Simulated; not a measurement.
# TaHO (triplet): one geometry, many settings

What do other methods and options give for TaHO (triplet) at this geometry, and how long do they take?

Method: the settings change from run to run; program: unnamed code, Gaussian basis.

19 further runs of the same task are left out: 1 for a known fault of the program, 8 that didn't finish, 10 set aside as unsound or not needed.

### Step 1. The system

The geometry is a PBE0/def2-TZVP stationary point (not a proven minimum). No spin-orbit coupling is included. Elements past krypton take def2 core potentials.

3 atoms, charge 0, spin multiplicity 3.

Atoms are counted from 1 here; the program's logs count them from 0.

Bond lengths: Ta1–O2 1.695 Å, Ta1–H3 1.777 Å. Angles: O2–Ta1–H3 103.7°.

### Step 2. BCCD(T) on ROHF/def2-SVP

Contents of in.yaml:

```yaml
crystal:
  periodic: [false, false, false]
  atoms:
    - {symbol: Ta, position_ang: [0.000000, -0.016196, 0.134207]}
    - {symbol: O, position_ang: [0.000000, 0.077043, -1.558659]}
    - {symbol: H, position_ang: [0.000000, 1.684643, 0.648045]}
basis:
  gaussian: {orbitals: def2-SVP}
magnetization: {spin_polarized: false, initial_magnetization: 2}
correlation: {method: bccd_t, electrons: outside_noble_gas}
```

Command:

```console
dft run in.yaml --threads 1 --pin off --events-out ev --progress --plain --max-ram 2393MiB
```

What it wrote (excerpt; [...] marks lines left out):

```text
Functional definition: HF
  name "HF"
  cite "Fock, Z. Phys. 61, 126 (1930) doi:10.1007/BF01340294"
  parent pbe
[...]
497 factors; integrals over basis functions are off by at most 1.1e-3 eV
[...]
mean field -3584.30839569 eV, -131.7209040102 hartree, gradient 2.3e-6 eV, S^2 2.000000; 13 other end points of the search recorded, 0 dependent functions left out
[...]
determinant -3584.30839569 eV, -131.7209040102 hartree, with singles and doubles -3592.84184741 eV, -132.0345025766 hartree
determinant -3583.81691834 eV, -131.7028425507 hartree, with singles and doubles -3592.21877637 eV, -132.0116051382 hartree
determinant -3582.84355863 eV, -131.6670722412 hartree, with singles and doubles -3591.33109561 eV, -131.9789834722 hartree
determinant -3582.75116918 eV, -131.6636769914 hartree, with singles and doubles -3591.27847788 eV, -131.9770498062 hartree
determinant -3582.19407120 eV, -131.6432040181 hartree, with singles and doubles -3590.66655969 eV, -131.9545622275 hartree
determinant -3581.79128414 eV, -131.6284018669 hartree, with singles and doubles -3590.27207840 eV, -131.9400653074 hartree
5 core orbitals not correlated: weight in the atoms' cores, before any rotation towards them, 0.960 or more for the frozen orbitals, at most 0.034 for the correlated occupied ones
reference -3584.30839569 eV, -131.7209040102 hartree; 7, 5 occupied and 39, 41 virtual orbitals, 497 factors
second order -8.74497052 eV of doubles, -0.01518040 eV of singles
cycle   1  -8.39402213 eV  change    1.4e-1 eV  update   4.7e-2
[...]
cycle  14  -8.44235227 eV  change   -8.2e-6 eV  update   1.0e-5
perturbative correction -0.58427779 eV, -0.0214718127 hartree
Total energy: -3593.33502575 eV, -132.0526265465 hartree
```

It took 32 s on 1 thread of AMD EPYC, shared host.

From the report: correlation -9.0266 eV; largest double amplitude 0.07.

### Step 3. CISD/def2-SVP

in.yaml, as its differences from that of step 2:

```diff
@@ -7,4 +7,4 @@
 basis:
-  gaussian: {orbitals: def2-SVP}
+  gaussian: {orbitals: def2-SVP, point_charges: [{charge: -1.00, position_ang: [3.826, -0.910, -0.491]}]}
 magnetization: {spin_polarized: false, initial_magnetization: 2}
-correlation: {method: bccd_t, electrons: outside_noble_gas}
+correlation: {active_space: {ras: {orbitals: [5, 2, 39], electrons: 12, max_holes: 2, max_particles: 2}, fixed_orbitals: true}}
```

Same command.

What it wrote:

```text
Functional definition: HF
  name "HF"
  cite "Fock, Z. Phys. 61, 126 (1930) doi:10.1007/BF01340294"
  parent pbe
  exchange = exact_x
  correlation = 0
497 factors; integrals over basis functions are off by at most 1.1e-3 eV
mean field evaluation 1: about -3577.7698 eV, gradient 5.2e1 eV
mean field evaluation 2: about -3577.8722 eV, gradient 5.3e1 eV
mean field evaluation 4: about -3584.6468 eV, gradient 3.0e0 eV
mean field evaluation 8: about -3584.7824 eV, gradient 5.9e-1 eV
mean field evaluation 16: about -3584.8003 eV, gradient 4.3e-4 eV
mean field evaluation 32: about -3584.0068 eV, gradient 4.5e0 eV
mean field evaluation 64: about -3576.9205 eV, gradient 2.2e1 eV
mean field evaluation 96: about -3584.7939 eV, gradient 3.6e-1 eV
mean field -3584.80032389 eV, -131.7389820380 hartree, gradient 2.3e-6 eV, S^2 2.000000; 7 other end points of the search recorded, 0 dependent functions left out
reference -3584.80032389 eV, -131.7389820380 hartree; 12, 10 occupied and 39, 41 virtual orbitals, 497 factors
state -3592.57764734 eV, -132.0247934031 hartree
Total energy: -3592.57764734 eV, -132.0247934031 hartree
```

It took 20 s on 1 thread of AMD EPYC, shared host.

From the report: 333,226 determinants.

### Step 4. CCSD on UHF/def2-SVP

Contents of in.yaml:

```yaml
crystal:
  periodic: [false, false, false]
  atoms:
    - {symbol: Ta, position_ang: [0.000000, -0.016196, 0.134207]}
    - {symbol: O, position_ang: [0.000000, 0.077043, -1.558659]}
    - {symbol: H, position_ang: [0.000000, 1.684643, 0.648045]}
basis:
  gaussian: {orbitals: def2-SVP}
magnetization: {spin_polarized: true, initial_magnetization: 2}
correlation: {method: ccsd, electrons: outside_noble_gas}
scf: {lower_state_search: off}
```

Launched as before.

What it wrote (excerpt; [...] marks lines left out):

```text
Functional definition: HF
  name "HF"
  cite "Fock, Z. Phys. 61, 126 (1930) doi:10.1007/BF01340294"
  parent pbe
[...]
497 factors; integrals over basis functions are off by at most 1.1e-3 eV
[...]
mean field -3584.43558720 eV, -131.7255782119 hartree, gradient 1.8e-6 eV, S^2 2.042614; 0 other end points of the search recorded, 0 dependent functions left out
5 core orbitals not correlated: weight in the atoms' cores, before any rotation towards them, 0.956 or more for the frozen orbitals, at most 0.037 for the correlated occupied ones
reference -3584.43558720 eV, -131.7255782119 hartree; 7, 5 occupied and 39, 41 virtual orbitals, 497 factors
second order -8.66486754 eV of doubles, -0.00000000 eV of singles
cycle   1  -7.71237529 eV  change    9.5e-1 eV  update   1.9e-1
[...]
cycle  16  -8.46607881 eV  change   -4.0e-6 eV  update   8.3e-6
Total energy: -3592.90166601 eV, -132.0367008696 hartree
Checks for a lower state left out: stability, starts, cluster_reference, orbital_swaps, neighbouring_geometries, increment
```

Wall time 3.3 s (1 thread of AMD EPYC, shared host).

From the report: ⟨S²⟩ of the determinant 2.043 (pure triplet: 2.00); correlation -8.4661 eV; T1 0.038; largest double amplitude 0.07.

### Step 5. CISD/def2-SVP

Contents of in.yaml:

```yaml
crystal:
  periodic: [false, false, false]
  atoms:
    - {symbol: Ta, position_ang: [0.000000, -0.016196, 0.134207]}
    - {symbol: O, position_ang: [0.000000, 0.077043, -1.558659]}
    - {symbol: H, position_ang: [0.000000, 1.684643, 0.648045]}
basis:
  gaussian: {orbitals: def2-SVP}
magnetization: {spin_polarized: false, initial_magnetization: 2}
correlation: {active_space: {ras: {orbitals: [9, 2, 39], electrons: 20, max_holes: 2, max_particles: 2}, fixed_orbitals: true}}
accuracy: high
```

Same command.

What it wrote:

```text
Functional definition: HF
  name "HF"
  cite "Fock, Z. Phys. 61, 126 (1930) doi:10.1007/BF01340294"
  parent pbe
  exchange = exact_x
  correlation = 0
1035 factors; integrals over basis functions are off by at most 3.6e-9 eV
mean field evaluation 1: about -3577.5962 eV, gradient 5.2e1 eV
mean field evaluation 2: about -3577.6896 eV, gradient 5.2e1 eV
mean field evaluation 4: about -3584.1716 eV, gradient 2.8e0 eV
mean field evaluation 8: about -3584.2919 eV, gradient 5.8e-1 eV
mean field evaluation 16: about -3584.3085 eV, gradient 1.7e-5 eV
mean field evaluation 32: about -3583.8171 eV, gradient 1.3e-8 eV
mean field evaluation 64: about -3583.8165 eV, gradient 2.1e-1 eV
mean field evaluation 96: about -3579.4141 eV, gradient 1.5e0 eV
mean field evaluation 128: about -3584.3084 eV, gradient 4.2e-2 eV
mean field -3584.30853187 eV, -131.7209090146 hartree, gradient 2.3e-8 eV, S^2 2.000000; 9 other end points of the search recorded, 0 dependent functions left out
reference -3584.30853187 eV, -131.7209090146 hartree; 12, 10 occupied and 39, 41 virtual orbitals, 1035 factors
state -3594.97851965 eV, -132.1130238330 hartree
Total energy: -3594.97851965 eV, -132.1130238330 hartree
```

It took 2.3 min on 1 thread of AMD EPYC, shared host; peak memory 0.33 GiB.

From the report: 524,454 determinants.

### Step 6. CCSD(T)/def2-SVP

in.yaml, as its differences from that of step 5:

```diff
@@ -9,3 +9,6 @@
 magnetization: {spin_polarized: false, initial_magnetization: 2}
-correlation: {active_space: {ras: {orbitals: [9, 2, 39], electrons: 20, max_holes: 2, max_particles: 2}, fixed_orbitals: true}}
+hamiltonian: {xc: {name: r2SCAN}}
+correlation: {method: ccsd_t, electrons: outside_noble_gas}
 accuracy: high
+scf: {lower_state_search: full}
+output: {forces: true}
```

Same command.

What it wrote (excerpt; [...] marks lines left out):

```text
Functional definition: r2SCAN
  name "r2SCAN"
  cite "Furness, Kaplan, Ning, Perdew & Sun, J. Phys. Chem. Lett. 11, 8208 (2020) doi:10.1021/acs.jpclett.0c02405"
  cite "Furness, Kaplan, Ning, Perdew & Sun, J. Phys. Chem. Lett. 11, 9248 (2020) doi:10.1021/acs.jpclett.0c03077"
  parent r2scan
[...]
1035 factors; integrals over basis functions are off by at most 3.6e-9 eV
[...]
mean field -3611.50951380 eV, -132.7205266630 hartree, gradient 2.5e-8 eV, S^2 2.000000; 12 other end points of the search recorded, 0 dependent functions left out
[...]
5 core orbitals not correlated: weight in the atoms' cores, before any rotation towards them, 0.948 or more for the frozen orbitals, at most 0.045 for the correlated occupied ones
reference -3583.58446179 eV, -131.6942999298 hartree; 7, 5 occupied and 39, 41 virtual orbitals, 1035 factors
second order -9.90304206 eV of doubles, -0.64536075 eV of singles
cycle   1  -7.86448957 eV  change     2.6e0 eV  update   2.8e-1
[...]
cycle  31  -9.12013746 eV  change  -7.9e-10 eV  update  8.7e-10
perturbative correction -0.61853365 eV, -0.0227306925 hartree
[...]
Total energy: -3593.32313290 eV, -132.0521894920 hartree
Atom 0 at     0.000000    -0.016196     0.134207 Å, force    -0.000000    -0.273744     1.743816 eV/Å
Atom 1 at     0.000000     0.077043    -1.558659 Å, force     0.000000     0.120378    -1.767213 eV/Å
Atom 2 at     0.000000     1.684643     0.648045 Å, force    -0.000000     0.153366     0.023397 eV/Å
Dipole moment:    -0.000000    -0.504409     0.663358 e Å
```

It took 2.9 min on 1 thread of AMD EPYC, shared host; peak memory 0.4 GiB.

From the report: correlation -9.7387 eV; T1 0.024; largest double amplitude 0.07. The orbitals are Kohn-Sham ones, so correlation energy and T1 don't compare with those on Hartree-Fock orbitals.

### Step 7. CISD/def2-SVP

in.yaml, as its differences from that of step 6:

```diff
@@ -9,6 +9,2 @@
 magnetization: {spin_polarized: false, initial_magnetization: 2}
-hamiltonian: {xc: {name: r2SCAN}}
-correlation: {method: ccsd_t, electrons: outside_noble_gas}
-accuracy: high
-scf: {lower_state_search: full}
-output: {forces: true}
+correlation: {active_space: {ras: {orbitals: [10, 2, 39], electrons: 22, max_holes: 2, max_particles: 2}, fixed_orbitals: true}}
```

Launched as before.

What it wrote:

```text
Functional definition: HF
  name "HF"
  cite "Fock, Z. Phys. 61, 126 (1930) doi:10.1007/BF01340294"
  parent pbe
  exchange = exact_x
  correlation = 0
497 factors; integrals over basis functions are off by at most 1.1e-3 eV
mean field evaluation 1: about -3577.6002 eV, gradient 5.2e1 eV
mean field evaluation 2: about -3577.6902 eV, gradient 5.2e1 eV
mean field evaluation 4: about -3584.1720 eV, gradient 2.8e0 eV
mean field evaluation 8: about -3584.2917 eV, gradient 5.8e-1 eV
mean field evaluation 16: about -3584.3084 eV, gradient 1.7e-5 eV
mean field evaluation 32: about -3583.8550 eV, gradient 5.9e-1 eV
mean field evaluation 64: about -3583.8169 eV, gradient 3.5e-5 eV
mean field evaluation 96: about -3579.0616 eV, gradient 2.2e0 eV
mean field evaluation 128: about -3584.3084 eV, gradient 1.6e-2 eV
mean field -3584.30839569 eV, -131.7209040102 hartree, gradient 2.3e-6 eV, S^2 2.000000; 9 other end points of the search recorded, 0 dependent functions left out
reference -3584.30839569 eV, -131.7209040102 hartree; 12, 10 occupied and 39, 41 virtual orbitals, 497 factors
state -3595.02611176 eV, -132.1147728108 hartree
Total energy: -3595.02611176 eV, -132.1147728108 hartree
```

It took 2.9 min on 1 thread of AMD EPYC, shared host; peak memory 0.44 GiB.

From the report: 645,768 determinants.

### Step 8. The runs in one table

```
                                level         correlated  functions  energy (eV)     time
             BCCD(T) on ROHF/def2-SVP  outside noble gas         51   -3593.3350     32 s
CISD/def2-SVP (beside a point charge)  outside noble gas         51   -3592.5776     20 s
                 CCSD on UHF/def2-SVP  outside noble gas         51   -3592.9017    3.3 s
                        CISD/def2-SVP            valence         51   -3594.9785  2.3 min
CCSD(T)/def2-SVP (on r2SCAN orbitals)  outside noble gas         51   -3593.3231  2.9 min
                        CISD/def2-SVP                all         51   -3595.0261  2.9 min
```

### Step 9. Results

| quantity | value |
| --- | --- |
| runs | 6 |
| quickest | CCSD on UHF/def2-SVP, 3.3 s |
| slowest | CCSD(T)/def2-SVP (on r2SCAN orbitals), 2.9 min |

In words: Total energies in different bases, with other cores or another treatment of relativity can't be set against each other. CCSD(T)/def2-SVP (on r2SCAN orbitals) took 52 times as long as CCSD on UHF/def2-SVP; the jobs differ in more than the method.
